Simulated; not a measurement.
**LiSe− (singlet): one geometry, many settings**

Aim: run LiSe− (singlet) at one geometry under a spread of methods and options, and see what each costs and gives.

The runs use an electronic-structure code, Gaussian basis; the settings change from run to run.

2 further runs of the same task are left out: 1 for a known fault of the program, 1 that didn't finish. Runs told in other sessions of the task aren't counted.

### 1 What is computed

The geometry is a PBE0/def2-TZVPD stationary point (not a proven minimum). No spin-orbit coupling is included. The filled d shell of Se may be among the frozen orbitals whatever the setting's name suggests.

2 atoms, charge -1, spin multiplicity 1.

Atoms are counted from 1 here; the program's logs count them from 0.

Bond lengths: Se1–Li2 2.180 Å.

### 2 MRCISD+Q(relaxed)(10,5)/6-31G

The input, in.yaml:

```yaml
crystal:
  periodic: [false, false, false]
  atoms:
    - {symbol: Se, position_ang: [0.000000, 0.000000, 0.000000]}
    - {symbol: Li, position_ang: [0.000000, 0.000000, 2.179600]}
basis:
  gaussian: {orbitals: 6-31G}
total_charge: -1
correlation: {method: fic_mrcisd_q_relaxed, electrons: valence, active_space: {window: {electrons: 10, orbitals: 5}}}
scf: {lower_state_search: off}
```

Started as:

```sh
$ dft run in.yaml --threads 1 --pin off --events-out ev --progress --plain --max-ram 2393MiB
```

The log of the run:

```text
Functional definition: HF
  name "HF"
  cite "Fock, Z. Phys. 61, 126 (1930) doi:10.1007/BF01340294"
  parent pbe
  exchange = exact_x
  correlation = 0
these checks for a lower state are left out or cut short: stability, starts, cluster_reference, orbital_swaps, neighbouring_geometries, increment
376 factors; integrals over basis functions are off by at most 3.0e-4 eV
mean field evaluation 1: about -65496.6777 eV, gradient 7.6e0 eV
mean field evaluation 2: about -65496.7398 eV, gradient 7.8e0 eV
mean field evaluation 4: about -65497.0442 eV, gradient 1.2e0 eV
mean field evaluation 8: about -65497.0748 eV, gradient 8.6e-2 eV
mean field evaluation 16: about -65497.0752 eV, gradient 2.1e-6 eV
mean field -65497.07522558 eV, -2406.9731190278 hartree, gradient 2.1e-6 eV, S^2 0.000000; 0 other end points of the search recorded, 0 dependent functions left out
reference -65497.07522558 eV, -2406.9731190278 hartree; 19, 19 occupied and 19, 19 virtual orbitals, 376 factors
state -65497.07522558 eV, -2406.9731190278 hartree
contracted CI cycle   1: correlation 0.00000000 eV, 0.0000000000 hartree, residual 3.81e1 eV
contracted CI cycle   2: correlation -4.90929988 eV, -0.1804134430 hartree, residual 4.01e0 eV
contracted CI cycle   3: correlation -5.06247682 eV, -0.1860425918 hartree, residual 1.12e0 eV
contracted CI cycle   4: correlation -5.07835696 eV, -0.1866261760 hartree, residual 4.12e-1 eV
contracted CI cycle   5: correlation -5.08027767 eV, -0.1866967608 hartree, residual 1.05e-1 eV
contracted CI cycle   6: correlation -5.08043202 eV, -0.1867024329 hartree, residual 4.16e-2 eV
contracted CI cycle   7: correlation -5.08044850 eV, -0.1867030386 hartree, residual 1.09e-2 eV
contracted CI cycle   8: correlation -5.08044993 eV, -0.1867030914 hartree, residual 3.93e-3 eV
contracted CI cycle   9: correlation -5.08045007 eV, -0.1867030965 hartree, residual 1.16e-3 eV
state -65497.07522558 eV, -2406.9731190278 hartree; corrected -65502.45280902 eV, -2407.1707415745 hartree
WARN: 5 active orbitals are nearly empty or full. The corrections depend on them more than the energy does, and are more stable in an active space without them
Total energy: -65502.45280902 eV, -2407.1707415745 hartree
Checks for a lower state left out: stability, starts, cluster_reference, orbital_swaps, neighbouring_geometries, increment
```

It took 2.4 s on 1 thread of Intel Xeon at 2.80GHz, shared host.

From the report: 1 determinant; active occupations 2.00, 2.00, 2.00, 2.00, 2.00. The report marks this result as in doubt.

### 3 CCSD on RHF/aug-cc-pVDZ

The input, in.yaml:

```yaml
crystal:
  periodic: [false, false, false]
  atoms:
    - {symbol: Se, position_ang: [0.000000, 0.000000, 0.000000]}
    - {symbol: Li, position_ang: [0.000000, 0.000000, 2.179600]}
basis:
  gaussian: {orbitals: aug-cc-pVDZ, fitting: {mean_field: def2-universal-jkfit}}
total_charge: -1
magnetization: {spin_polarized: false}
correlation: {method: ccsd, electrons: outside_noble_gas}
```

The command is unchanged.

The log of the run:

```text
Functional definition: HF
  name "HF"
  cite "Fock, Z. Phys. 61, 126 (1930) doi:10.1007/BF01340294"
  parent pbe
  exchange = exact_x
  correlation = 0
317 factors; integrals over basis functions are off by at most 6.3e-1 eV
mean field evaluation 1: about -65505.8980 eV, gradient 5.9e0 eV
mean field evaluation 2: about -65506.0826 eV, gradient 2.5e0 eV
mean field evaluation 4: about -65506.1302 eV, gradient 4.8e-1 eV
mean field evaluation 8: about -65505.8980 eV, gradient 5.9e0 eV
mean field evaluation 16: about -65500.9218 eV, gradient 6.8e-1 eV
mean field evaluation 32: about -65498.9122 eV, gradient 4.9e0 eV
mean field -65506.14124354 eV, -2407.3062890428 hartree, gradient 5.1e-6 eV, S^2 0.000000; 0 other end points of the search recorded, 0 dependent functions left out
15 core orbitals not correlated: weight in the atoms' cores, before any rotation towards them, 1.000 or more for the frozen orbitals, at most 0.000 for the correlated occupied ones
reference -65506.14124354 eV, -2407.3062890428 hartree; 4, 4 occupied and 40, 40 virtual orbitals, 317 factors
second order -3.91090453 eV of doubles, -0.00000000 eV of singles
cycle   1  -4.06346567 eV  change   -1.5e-1 eV  update   8.7e-2
cycle   2  -4.14784176 eV  change   -8.4e-2 eV  update   3.4e-2
cycle   3  -4.19004381 eV  change   -4.2e-2 eV  update   2.5e-2
cycle   4  -4.19476517 eV  change   -4.7e-3 eV  update   1.1e-2
cycle   5  -4.18967548 eV  change    5.1e-3 eV  update   6.8e-3
cycle   6  -4.18876523 eV  change    9.1e-4 eV  update   3.3e-3
cycle   7  -4.18966553 eV  change   -9.0e-4 eV  update   1.8e-3
cycle   8  -4.19005386 eV  change   -3.9e-4 eV  update   9.3e-4
cycle   9  -4.19008857 eV  change   -3.5e-5 eV  update   4.7e-4
cycle  10  -4.19008847 eV  change    1.0e-7 eV  update   2.0e-4
cycle  11  -4.19004786 eV  change    4.1e-5 eV  update   1.1e-4
cycle  12  -4.19006518 eV  change   -1.7e-5 eV  update   4.6e-5
cycle  13  -4.19006611 eV  change   -9.3e-7 eV  update   2.2e-5
cycle  14  -4.19006833 eV  change   -2.2e-6 eV  update   1.1e-5
cycle  15  -4.19007087 eV  change   -2.5e-6 eV  update   4.1e-6
Total energy: -65510.33131441 eV, -2407.4602713071 hartree
```

It took 1.5 s on 1 thread of Intel Xeon at 2.80GHz, shared host.

From the report: correlation -4.1901 eV; T1 0.032; largest double amplitude 0.03.

### 4 CCSD(T)/cc-pVTZ

The input, in.yaml:

```yaml
crystal:
  periodic: [false, false, false]
  atoms:
    - {symbol: Se, position_ang: [0.000000, 0.000000, 0.000000]}
    - {symbol: Li, position_ang: [0.000000, 0.000000, 2.179600]}
basis:
  gaussian: {orbitals: cc-pVTZ}
total_charge: -1
magnetization: {spin_polarized: false}
hamiltonian: {xc: {name: r2SCAN}, pseudopotentials: {relativity: scalar}}
correlation: {method: ccsd_t, electrons: outside_noble_gas}
output: {forces: true}
```

Same command.

The log of the run:

```text
Functional definition: r2SCAN
  name "r2SCAN"
  cite "Furness, Kaplan, Ning, Perdew & Sun, J. Phys. Chem. Lett. 11, 8208 (2020) doi:10.1021/acs.jpclett.0c02405"
  cite "Furness, Kaplan, Ning, Perdew & Sun, J. Phys. Chem. Lett. 11, 9248 (2020) doi:10.1021/acs.jpclett.0c03077"
  parent r2scan
  parameter k0 = 0.174
  parameter k1 = 0.065
  parameter a1 = 4.9479
  exchange = r2scan_x(k0 = k0, k1 = k1, a1 = a1)
  correlation = r2scan_c
447 factors; integrals over basis functions are off by at most 1.1e-3 eV
mean field evaluation 1: about -66153.0089 eV, gradient 2.2e1 eV
mean field evaluation 2: about -66153.0077 eV, gradient 2.2e1 eV
mean field evaluation 4: about -66153.1342 eV, gradient 1.1e1 eV
mean field evaluation 8: about -66153.7007 eV, gradient 3.5e-1 eV
mean field evaluation 16: about -66153.7013 eV, gradient 6.9e-6 eV
mean field evaluation 32: about -66148.0107 eV, gradient 6.6e0 eV
mean field -66153.70131865 eV, -2431.1036828712 hartree, gradient 6.9e-6 eV, S^2 0.000000; 3 other end points of the search recorded, 0 dependent functions left out
15 core orbitals not correlated: weight in the atoms' cores, before any rotation towards them, 1.000 or more for the frozen orbitals, at most 0.000 for the correlated occupied ones
reference -66104.96233240 eV, -2429.3125581629 hartree; 4, 4 occupied and 54, 54 virtual orbitals, 447 factors
second order -4.97737876 eV of doubles, -0.12115631 eV of singles
cycle   1  -5.04249959 eV  change    5.1e-2 eV  update   1.2e-1
cycle   2  -5.17303961 eV  change   -1.3e-1 eV  update   8.7e-2
cycle   3  -5.23689896 eV  change   -6.4e-2 eV  update   9.7e-3
cycle   4  -5.24334183 eV  change   -6.4e-3 eV  update   5.0e-3
cycle   5  -5.24257239 eV  change    7.7e-4 eV  update   1.8e-3
cycle   6  -5.24240931 eV  change    1.6e-4 eV  update   8.7e-4
cycle   7  -5.24233240 eV  change    7.7e-5 eV  update   2.8e-4
cycle   8  -5.24229468 eV  change    3.8e-5 eV  update   1.0e-4
cycle   9  -5.24230622 eV  change   -1.2e-5 eV  update   3.9e-5
cycle  10  -5.24231085 eV  change   -4.6e-6 eV  update   2.0e-5
cycle  11  -5.24229420 eV  change    1.7e-5 eV  update   1.1e-5
cycle  12  -5.24230102 eV  change   -6.8e-6 eV  update   6.7e-6
cycle  13  -5.24230015 eV  change    8.6e-7 eV  update   4.5e-6
cycle  14  -5.24229883 eV  change    1.3e-6 eV  update   1.6e-6
cycle  15  -5.24229970 eV  change   -8.7e-7 eV  update   6.6e-7
perturbative correction -0.31981086 eV, -0.0117528323 hartree
the calculation of the forces begins
Total energy: -66110.52444296 eV, -2429.5169619557 hartree
Relativity: scalar
Atom 0 at     0.000000     0.000000     0.000000 Å, force    -0.000000    -0.000000     0.054196 eV/Å
Atom 1 at     0.000000     0.000000     2.179600 Å, force     0.000000    -0.000000    -0.054196 eV/Å
Dipole moment:    -0.000000    -0.000000     0.537839 e Å
```

Run time: 16 s. Hardware: 1 thread of Intel Xeon at 2.80GHz, shared host.

From the report: correlation -5.5621 eV; T1 0.014; largest double amplitude 0.03. The orbitals are Kohn-Sham ones, so correlation energy and T1 don't compare with those on Hartree-Fock orbitals.

### 5 CCSD on RHF/x2c-TZVPPall

The input, in.yaml:

```yaml
crystal:
  periodic: [false, false, false]
  atoms:
    - {symbol: Se, position_ang: [0.000000, 0.000000, 0.000000]}
    - {symbol: Li, position_ang: [0.000000, 0.000000, 2.179600]}
basis:
  gaussian: {orbitals: x2c-TZVPPall}
total_charge: -1
magnetization: {spin_polarized: false}
correlation: {method: ccsd, electrons: valence, diis_vectors: 12}
accuracy: high
scf: {omitted_lower_state_checks: [cluster_reference]}
output: {forces: true}
```

Launched as before.

The log of the run:

```text
Functional definition: HF
  name "HF"
  cite "Fock, Z. Phys. 61, 126 (1930) doi:10.1007/BF01340294"
  parent pbe
  exchange = exact_x
  correlation = 0
these checks for a lower state are left out or cut short: cluster_reference
911 factors; integrals over basis functions are off by at most 4.4e-9 eV
mean field evaluation 1: about -66275.0836 eV, gradient 8.5e0 eV
mean field evaluation 2: about -66275.1270 eV, gradient 8.7e0 eV
mean field evaluation 4: about -66275.3832 eV, gradient 9.3e-1 eV
mean field evaluation 8: about -66275.4032 eV, gradient 7.9e-2 eV
mean field evaluation 16: about -66275.4036 eV, gradient 2.3e-8 eV
mean field -66275.40357347 eV, -2435.5761582432 hartree, gradient 4.3e-8 eV, S^2 0.000000; 0 other end points of the search recorded, 0 dependent functions left out
9 core orbitals not correlated: weight in the atoms' cores, before any rotation towards them, 1.000 or more for the frozen orbitals, at most 0.000 for the correlated occupied ones
reference -66275.40357347 eV, -2435.5761582432 hartree; 10, 10 occupied and 48, 48 virtual orbitals, 911 factors
second order -8.90092664 eV of doubles, -0.00000000 eV of singles
cycle   1  -8.82696787 eV  change    7.4e-2 eV  update   8.1e-2
cycle   2  -9.02374366 eV  change   -2.0e-1 eV  update   3.2e-2
cycle   3  -9.09805241 eV  change   -7.4e-2 eV  update   2.3e-2
cycle   4  -9.08519176 eV  change    1.3e-2 eV  update   1.2e-2
cycle   5  -9.08032750 eV  change    4.9e-3 eV  update   7.1e-3
cycle   6  -9.08453270 eV  change   -4.2e-3 eV  update   3.6e-3
cycle   7  -9.08366344 eV  change    8.7e-4 eV  update   1.6e-3
cycle   8  -9.08400808 eV  change   -3.4e-4 eV  update   5.4e-4
cycle   9  -9.08415091 eV  change   -1.4e-4 eV  update   1.7e-4
cycle  10  -9.08413296 eV  change    1.8e-5 eV  update   6.0e-5
cycle  11  -9.08413829 eV  change   -5.3e-6 eV  update   2.2e-5
cycle  12  -9.08414257 eV  change   -4.3e-6 eV  update   5.8e-6
cycle  13  -9.08414096 eV  change    1.6e-6 eV  update   1.7e-6
cycle  14  -9.08414028 eV  change    6.9e-7 eV  update   6.4e-7
cycle  15  -9.08414028 eV  change   -2.6e-9 eV  update   1.7e-7
cycle  16  -9.08414037 eV  change   -9.7e-8 eV  update   6.1e-8
cycle  17  -9.08414038 eV  change   -1.8e-9 eV  update   2.8e-8
cycle  18  -9.08414059 eV  change   -2.2e-7 eV  update   1.2e-7
cycle  19  -9.08414061 eV  change   -1.6e-8 eV  update   5.2e-8
cycle  20  -9.08414062 eV  change   -1.6e-8 eV  update   1.7e-8
cycle  21  -9.08414062 eV  change    3.4e-9 eV  update   5.6e-9
cycle  22  -9.08414062 eV  change  -4.4e-10 eV  update   2.3e-9
the calculation of the forces begins
Total energy: -66284.48771410 eV, -2435.9099942535 hartree
Relativity: scalar
Atom 0 at     0.000000     0.000000     0.000000 Å, force    -0.000000    -0.000000     0.096886 eV/Å
Atom 1 at     0.000000     0.000000     2.179600 Å, force     0.000000     0.000000    -0.096886 eV/Å
Dipole moment:     0.000000     0.000000     0.690910 e Å
Checks for a lower state left out: cluster_reference
```

Wall time 15 s (1 thread of Intel Xeon at 2.80GHz, shared host); peak memory 0.25 GiB.

From the report: correlation -9.0841 eV; T1 0.019; largest double amplitude 0.04.

(Continued in part 2 of 2.)
